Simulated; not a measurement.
# Zr2Ti3C5: further runs on a relaxed guess, part 4 of 4

The task, for Zr2Ti3C5: see whether it has a gap, which orbitals make up the states near it and how charge is shared, tighten the relaxation, compute its phonons and see how the gap depends on the level of theory.

DFT PBE, scalar-relativistic, plane waves, PAW. The steps go on from the part before.

### Step 7. Changed: ecutwfc 18.4 Ry, xc_grid 3

File input.yaml:

```yaml
crystal:
  lattice:
    - [-1.5978166119, 1.5978166119, 11.1975992546]
    - [1.5978166119, -1.5978166119, 11.1975992546]
    - [1.5978166119, 1.5978166119, -11.1975992546]
  atoms:
    - { symbol: Zr, position: [0.1961516439, 0.1961516439, 0.0] }
    - { symbol: Zr, position: [0.8038483561, 0.8038483561, 0.0] }
    - { symbol: Ti, position: [0.5946578485, 0.5946578485, 0.0] }
    - { symbol: Ti, position: [0.4053421515, 0.4053421515, 0.0] }
    - { symbol: Ti, position: [0.0, 0.0, 0.0] }
    - { symbol: C, position: [0.6955484598, 0.6955484598, 0.0] }
    - { symbol: C, position: [0.3044515402, 0.3044515402, 0.0] }
    - { symbol: C, position: [0.9056634579, 0.9056634579, 0.0] }
    - { symbol: C, position: [0.5, 0.5, 0.0] }
    - { symbol: C, position: [0.0943365421, 0.0943365421, 0.0] }
basis:
  ecutwfc: "18.4 Ry"
  xc_grid: 3
kpoints:
  mp_grid: { grid: [16, 16, 16] }
hamiltonian:
  xc: lda
scf:
  occupations: { method: gaussian, width: 0.1 }
output:
  forces: true
  eigenvalues: true
  stress: true
```

Started as:

```console
$ dft run input.yaml --threads 4 --pin off --max-ram 8192MiB --backend cpu --events-out ev --progress --plain --runs-dir out
```

Output:

```text
Warning: basis.ecutwfc = 250.34475346308957 eV is below the records' recommended 420 eV, and the density's cutoff is lower with it unless basis.ecutrho_ratio is high enough to keep the records' density cutoff: compare with a run at a higher cutoff
Warning: RAYON_NUM_THREADS=4 ignored (pool sized by the plan → 4); use --threads N
basis.fft_grid_basis auto: the FFT boxes are laid along the combinations [[1, 0, 1], [0, 1, 1], [0, 0, 1]] of the cell's own vectors, 3.196, 3.196 and 11.423 Å long. The dense box has 18×18×60 points. Along the cell's own vectors, as sized, it would have 60×60×60, 11.11 times as many. Of the 16 symmetry operations that the crystal satisfies within crystal.symmetry.tolerance (time reversal apart; of a slab, those that keep its plane) the dense box along the cell's own vectors carries 16, and the one as laid loses 12 of those. basis.fft_grid_basis: typed keeps the cell's own vectors: state it where this run's energies or levels are differenced outside the engine with another run's, or held beside a run that keeps those vectors.
Engine: dft, x86_64-unknown-linux-gnu
Pseudopotentials: kind: paw
Pseudopotential: Zr, paw, valence charge 12, recommended cutoff 420 eV (normal), Zr.paw
Pseudopotential: Ti, paw, valence charge 12, recommended cutoff 420 eV (normal), Ti.paw
Pseudopotential: C, paw, valence charge 4, recommended cutoff 420 eV (normal), C.paw
Functional definition: SPW92
  exchange = slater_x
  correlation = pw_c
Crystal: 10 atoms, lattice volume = 114.351 Å³
Basis set: ecut = 250.34475346308957 eV, 997 PW (Γ), FFT grids on a1+a3, a2+a3, a3, exchange–correlation on 54×54×180 points (27 copies of the dense FFT grid, shifted against one another)
Bands: 50, of which v1, the nominal top of the filled ones, is band 40 counted from 1 (39 counted from 0)
Symmetry: 16 space group operations
Space group: I4/mmm (ITA 139), of the structure as read, at distance tolerance 4.9e-5 Å
k-points: 349 of 4096
Non-local potential: Zr, projectors of the file, l = 0: 3, l = 1: 2, l = 2: 2, l = 3: 2
Non-local potential: Ti, projectors of the file, l = 0: 3, l = 1: 2, l = 2: 3, l = 3: 1
Non-local potential: C, projectors of the file, l = 0: 2, l = 1: 2, l = 2: 1
PAW form: soft (Blöchl's): semilocal exchange-correlation on the pseudo side does not see the compensation charge
PAW frozen core: Zr, regenerated for the run's functional, and the local potential with it (the file was generated under x = pbe(κ = 0.804, μ = 0.2195149727645171), c = pbe(β = 0.06672455060314922))
PAW frozen core: Ti, regenerated for the run's functional, and the local potential with it (the file was generated under x = pbe(κ = 0.804, μ = 0.2195149727645171), c = pbe(β = 0.06672455060314922))
PAW frozen core: C, regenerated for the run's functional, and the local potential with it (the file was generated under x = pbe(κ = 0.804, μ = 0.2195149727645171), c = pbe(β = 0.06672455060314922))
PAW one-centre angular grid: Zr, 590 points (default); XC on 64 Gauss nodes
PAW one-centre angular grid: Ti, 590 points (default); XC on 64 Gauss nodes
PAW one-centre angular grid: C, 110 points (default); XC on 64 Gauss nodes
Initial density: superposition of atomic densities (neutral atoms: chi_scale 0, normalization atom), corrected by the library's trained network
Initial wavefunctions: pseudopotential atomic-orbital guess
Functional: x = slater, c = lda
SCF iter   1: F=—  HF=-16722.643393 eV  |F-HF|=—  |Δ(HF+E_count)|=         —  Δρ=2.73e-2  dr2=5.19e-1  ethr=1.77e-3  ⟨swp⟩=4.1  Hψ=61533  notcnv=0
preconditioner: auto → Kerker (q_TF=auto, 2.571 Å⁻¹)  [metal: Δε(μ)=0.001 eV  Ē_g=6.544 eV  σ=0.100 eV  W_gap=0.01  n_scr=32 (ndim 8)  ℏωp=22.0 eV  f_vac=0.000  D(μ)=1.69/eV (n_scr^D=4)]
SCF iter   2: F=—  HF=-16722.410260 eV  |F-HF|=—  |Δ(HF+E_count)|=   2.33e-1  Δρ=1.24e-2  dr2=1.66e-1  ethr=6.49e-4  ⟨swp⟩=2.6  Hψ=34830  notcnv=0  defer=1017
SCF iter   3: F=—  HF=-16722.364737 eV  |F-HF|=—  |Δ(HF+E_count)|=   4.55e-2  Δρ=2.18e-3  dr2=3.11e-2  ethr=2.08e-4  ⟨swp⟩=2.0  Hψ=28737  notcnv=0  defer=1017
SCF iter   4: F=—  HF=-16722.362921 eV  |F-HF|=—  |Δ(HF+E_count)|=   1.82e-3  Δρ=4.28e-4  dr2=4.56e-3  ethr=3.89e-5  ⟨swp⟩=1.2  Hψ=16678  notcnv=0  defer=1017
SCF iter   5: F=—  HF=-16722.362597 eV  |F-HF|=—  |Δ(HF+E_count)|=   3.24e-4  Δρ=1.95e-4  dr2=2.39e-4  ethr=5.70e-6  ⟨swp⟩=1.6  Hψ=17358  notcnv=0  defer=1017
SCF iter   6: F=—  HF=-16722.362573 eV  |F-HF|=—  |Δ(HF+E_count)|=   2.35e-5  Δρ=7.14e-5  dr2=1.15e-5  ethr=2.99e-7  ⟨swp⟩=2.0  Hψ=20383  notcnv=0  defer=1017
SCF iter   7: F=—  HF=-16722.362571 eV  |F-HF|=—  |Δ(HF+E_count)|=   2.30e-6  Δρ=1.29e-5  dr2=2.66e-7  ethr=1.44e-8  ⟨swp⟩=2.0  Hψ=23326  notcnv=0  defer=1017
SCF iter   8: F=-16722.362571 eV  HF=-16722.362571 eV  |F-HF|=3.27e-9  |Δ(HF+E_count)|=   1.57e-8  Δρ=2.35e-6  dr2=7.62e-9  ethr=1.25e-10  ⟨swp⟩=8.9  Hψ=57855  notcnv=0
SCF 1 converged in 8 iterations: F = -16722.362571 eV  dr2 = 7.62e-9
SCF converged after 8 iterations
Free energy (F): -16722.362571 eV
Harris-Foulkes:  -16722.362571 eV  (|F-HF|=3.27e-9)
Internal energy: -16722.354272 eV  (E = F + TS)
E sigma→0 (E₀):  -16722.358422 eV
Entropy (-TS):   -0.008298 eV (-0.830 meV/atom)
Fermi energy:    14.289361 eV
--- Per-component energies (eV) ---
  E_band       = -468.799579
  E_kinetic    = 1940.128959
  E_local      = -3700.543993  (includes V_loc(G=0)·N_el)
  E_nonlocal   = 318.352273
  E_hartree    = 1373.403423
  E_xc         = -860.468310
  E_vxc        = -1057.255310  (∫ρ·V_xc dr)
  E_paw        = -9145.127907  (= ΣΔE_a)
  E_vpaw       = -716.295935  (= ΣTr[D̂ρ^β])
  E_aug_tail   = 0.006719  (compensation charges beyond the density's cutoff)
  E_ewald      = -6650.138252
  E_core_change = 2.032815  (= ΣΔE_core)
  E_smearing   = -0.008298  (= −TS)
  E_closure    = -0.000000  (closes the sum)
  Σ components = -16722.362571   (vs F -16722.362571, Δ=0.00e0)
--- Forces (eV/Å), atoms counted from 1 ---
  atom   1  Zr     0.00000000     0.00000000    -0.14686285
  atom   2  Zr     0.00000000     0.00000000     0.14686285
  atom   3  Ti     0.00000000    -0.00000000    -0.38654389
  atom   4  Ti     0.00000000    -0.00000000     0.38654389
  atom   5  Ti     0.00000000     0.00000000     0.00000000
  atom   6  C     -0.00000000     0.00000000    -0.03704285
  atom   7  C     -0.00000000     0.00000000     0.03704285
  atom   8  C      0.00000000    -0.00000000     0.24851831
  atom   9  C     -0.00000000     0.00000000    -0.00000000
  atom  10  C      0.00000000     0.00000000    -0.24851831
  max |Σ_I F_I| component: 1.39e-16 eV/Å
--- Stress (GPa, compression-positive) ---
       -8.041811       0.000000       0.000000
        0.000000      -8.041811      -0.000000
        0.000000      -0.000000     -11.826151
  P = ⅓ Tr σ = -9.3033 GPa (-93.033 kbar)
--- Band table (eV; the first three rows and the last of 349) ---
  k-point 0: bands = ["-42.3993", "-42.3885", "-42.3253", "-33.4782", "-33.4042", "-18.9103", "-18.8054", "-18.7907", "-18.7907", "-18.7316", "-18.7316", "-18.6215", "-18.6215", "-18.6125", "-11.9173", "-11.4821", "-11.4091", "-11.4091", "-11.2643", "-11.2643", "2.4190", "3.4544", "3.4845", "4.0600", "4.5120", "10.9842", "11.2344", "11.4858", "11.5934", "12.6425", "12.8695", "13.6534", "13.6534", "13.7109", "13.7109", "14.0149", "14.0966", "14.0966", "14.1115", "14.4355", "14.4355", "15.1399", "15.1399", "15.1456", "15.6441", "15.6917", "15.6917", "15.8325", "16.1029", "16.1581"]
  k-point 1: bands = ["-42.3986", "-42.3881", "-42.3254", "-33.4731", "-33.4019", "-18.9063", "-18.8339", "-18.8113", "-18.7733", "-18.7607", "-18.7507", "-18.6520", "-18.6398", "-18.6076", "-11.9087", "-11.5217", "-11.4376", "-11.3944", "-11.2982", "-11.2890", "2.5298", "3.5761", "3.5918", "4.1618", "4.5804", "10.9697", "11.1639", "11.4206", "11.5015", "12.4341", "12.4810", "13.2138", "13.2268", "13.3223", "13.3654", "13.6224", "13.8449", "14.3075", "14.4057", "14.5167", "14.6388", "14.6656", "14.7575", "14.8295", "15.1572", "16.0290", "16.0664", "16.1856", "16.3649", "16.4606"]
  k-point 2: bands = ["-42.3939", "-42.3845", "-42.3241", "-33.4568", "-33.3931", "-18.8941", "-18.8453", "-18.8229", "-18.7708", "-18.7685", "-18.7632", "-18.6676", "-18.6594", "-18.6039", "-11.8858", "-11.5924", "-11.5031", "-11.3811", "-11.3788", "-11.3467", "2.8391", "3.8860", "3.9138", "4.4390", "4.7594", "10.9307", "10.9753", "11.2427", "11.2455", "11.9843", "12.1317", "12.5280", "12.6261", "12.7165", "12.7221", "12.7368", "12.7573", "12.9565", "14.2655", "14.2796", "14.5837", "15.0608", "15.2256", "15.5348", "15.8528", "16.1345", "16.4848", "16.7148", "16.9052", "16.9842"]
  k-point 348: bands = ["-42.4008", "-42.3884", "-42.3250", "-33.4789", "-33.4044", "-18.9250", "-18.8149", "-18.7814", "-18.7814", "-18.7249", "-18.7249", "-18.6408", "-18.6363", "-18.6363", "-11.9197", "-11.4871", "-11.4078", "-11.4078", "-11.2655", "-11.2655", "2.6080", "2.8637", "3.8906", "4.1687", "4.4168", "10.6571", "10.7073", "11.6055", "12.5531", "13.3126", "13.3518", "13.4426", "13.4687", "13.6364", "13.6364", "13.6974", "13.6974", "14.2862", "14.2862", "14.3289", "14.3289", "14.6706", "14.6706", "14.7063", "14.9156", "15.7829", "16.0864", "16.3650", "16.3650", "16.5037"]
```

It took 27 s on 4 threads of Intel Xeon at 2.50GHz (Skylake/Cascade Lake), shared host; peak memory 0.97 GiB.

| run | ending | energy change | pressure (GPa) | gap (eV) | force (eV/Å) | cycles | time |
| --- | --- | --- | --- | --- | --- | --- | --- |
| step 6 | converged | 0 | -11.2 | 0.00 | 0.05 | 7 | 3.8 min |
| variant | converged | +677.1 meV/atom | -9.3 | 0.00 | 0.39 | 8 | 27 s |

Changing the cutoff and numerical grids moves the energy by +677.1 meV/atom, and the pressure goes from -11.2 to -9.3 GPa and the largest force goes from 0.05 to 0.39 eV/Å. The log warns that the cutoff is under what these potentials recommend, so the shift holds truncation error. The variant is not converged in its settings.

### Step 8. Comparison of the levels of theory

```csv
level,gap (eV),pressure (GPa),CPU time,against the first
PBE,0.00,0.0,17 min,× 1
LDA,0.00,-11.2,15 min,× 0.88
```

All at the geometry relaxed with the first.

### Step 9. What came out

This closing draws on all 4 parts.

| quantity | value |
| --- | --- |
| gap | none (metal) |
| states at the Fermi level | 1.31 per eV per cell |
| Bader charges | Zr +1.87, Ti +1.70 to +1.71, C -1.83 to -1.71 e |
| gap (LDA) | none (metal) |
| states at the Fermi level (LDA) | 1.39 per eV per cell |
| Bader charges (LDA) | Zr +1.81, Ti +1.62 to +1.64, C -1.76 to -1.64 e |

What this shows: It comes out metallic. Of the projected weight within 0.25 eV of the Fermi level, the largest part is C 2p (55 %) and Ti 3d (30 %). Bader charges reach 1.9 e, so charge transfer in this metal is strong. All levels find a metal. At this fixed cell LDA gives -11.2 GPa, so it would relax to a smaller volume.
